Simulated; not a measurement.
**Molecular dynamics of Li$_{2}$MnO$_{3}$**

input.yaml

```yaml
crystal:
  lattice:
    - [0.80069, 4.30866, 4.790084]
    - [0.80069, -4.30866, 4.790084]
    - [4.98637, 0.0, 0.0]
  atoms:
    - { symbol: Li, position: [0.0, 0.0, 0.5] }
    - { symbol: Li, position: [0.25, 0.25, 0.75] }
    - { symbol: Li, position: [0.4106, 0.0894, 0.25] }
    - { symbol: Li, position: [0.0894, 0.4106, 0.25] }
    - { symbol: Mn, position: [0.66708, 0.33292, 0.5], spin: 3.5 }
    - { symbol: Mn, position: [0.33292, 0.66708, 0.5], spin: 3.5 }
    - { symbol: O, position: [0.11365, 0.11365, 0.10525] }
    - { symbol: O, position: [0.38635, 0.38635, 0.39475] }
    - { symbol: O, position: [0.93284, 0.29046, 0.64235] }
    - { symbol: O, position: [0.20954, 0.56716, 0.85765] }
    - { symbol: O, position: [0.56716, 0.20954, 0.85765] }
    - { symbol: O, position: [0.29046, 0.93284, 0.64235] }
    - { symbol: Li, position: [0.5, 0.5, 0.0] }
    - { symbol: Li, position: [0.75, 0.75, 0.25] }
    - { symbol: Li, position: [0.9106, 0.5894, 0.75] }
    - { symbol: Li, position: [0.5894, 0.9106, 0.75] }
    - { symbol: Mn, position: [0.16708, 0.83292, 0.0], spin: 3.5 }
    - { symbol: Mn, position: [0.83292, 0.16708, 0.0], spin: 3.5 }
    - { symbol: O, position: [0.61365, 0.61365, 0.60525] }
    - { symbol: O, position: [0.88635, 0.88635, 0.89475] }
    - { symbol: O, position: [0.43284, 0.79046, 0.14235] }
    - { symbol: O, position: [0.70954, 0.06716, 0.35765] }
    - { symbol: O, position: [0.06716, 0.70954, 0.35765] }
    - { symbol: O, position: [0.79046, 0.43284, 0.14235] }
magnetization:
  spin_polarized: true
basis:
  ecutwfc: 420.0
kpoints:
  mp_grid: { grid: [2, 2, 2] }
hamiltonian:
  xc: pbe
  dispersion: d3bj
scf:
  occupations: { method: fermi_dirac, width: 0.05 }
  lower_state_search: "off"
md:
  timestep: 1
  n_steps: 200
  ensemble: nvt_langevin
  temperature: 1500.0
  initial_velocities: maxwell_boltzmann
  seed: 336623
  friction: 0.005
```

Run as:

```bash
$ dft run input.yaml --threads 2 --pin off --max-ram 5120MiB --backend cpu --events-out ev --progress --plain --runs-dir out
```

It starts from an unrelaxed structure (largest force component 0.17 eV/Å).

Output, in part (step lines):

```
md step     0: t =     0.00 fs  T =  1437.5 K  F+E_penalty+E_count = -24065.22607344 eV  E_kin = 4.459470 eV  (15 SCF iters)
[... lines left out ...]
```

The steps, from the saved trajectory:

```csv
time (fs),T (K),potential energy less start (eV)
0,1438,0.000
6,1333,0.948
12,724,3.201
18,447,4.208
24,712,3.634
30,884,2.975
36,891,2.990
42,748,3.336
48,838,3.192
54,1022,2.635
60,1352,2.208
66,1312,2.444
72,1140,3.131
78,990,3.589
84,1048,3.669
90,1103,3.303
96,1328,2.847
102,1360,2.874
108,1256,3.358
114,1140,3.753
120,1159,3.731
126,1254,3.644
132,1418,3.490
138,1366,3.804
144,1334,4.175
150,1297,4.140
156,1308,4.310
162,1454,4.251
168,1472,3.939
174,1226,4.401
180,1117,4.891
186,1202,4.829
192,1156,4.695
198,1345,4.383
```

The run went to its last step. The mean temperature of the second half is 14 % below the set value. A run of 0.2 ps of so small a system gives no equilibrium averages. No Hubbard correction was used and the magnetic state wasn't searched. Limits of this set-up: coarse k mesh.

Mean squared displacements from the first frame to the last, about the centre of mass: Li 0.13 Å², Mn 0.01 Å², O 0.06 Å².

Last frame:

```xyz
24
Lattice="0.8007 4.3087 4.7901 0.8007 -4.3087 4.7901 4.9864 0.0000 0.0000" Properties=species:S:1:pos:R:3
Li 2.446 0.159 -0.149
Li 3.774 0.338 2.275
Li 1.111 1.617 2.688
Li 1.778 -1.388 2.217
Mn 3.219 1.548 4.799
Mn 3.369 -1.273 4.764
O 0.877 0.007 0.970
O 2.459 0.120 3.630
O 4.197 2.933 5.864
O 4.954 -1.093 3.801
O 4.727 1.597 3.603
O 4.272 -2.908 5.574
Li 0.610 0.179 4.841
Li 2.459 0.051 7.205
Li 4.756 1.843 6.927
Li 4.788 -1.119 7.547
Mn 0.810 -2.645 4.724
Mn 0.756 3.080 4.938
O 4.051 0.071 5.883
O 6.055 0.009 8.450
O 1.923 -1.465 5.710
O 2.326 2.918 3.847
O 2.268 -2.474 3.463
O 1.670 1.714 5.846
```

The run took 28 min on 2 threads of Intel(R) Xeon(R) Platinum 8488C (Sapphire Rapids), with other jobs on the host, peak memory 0.79 GiB.
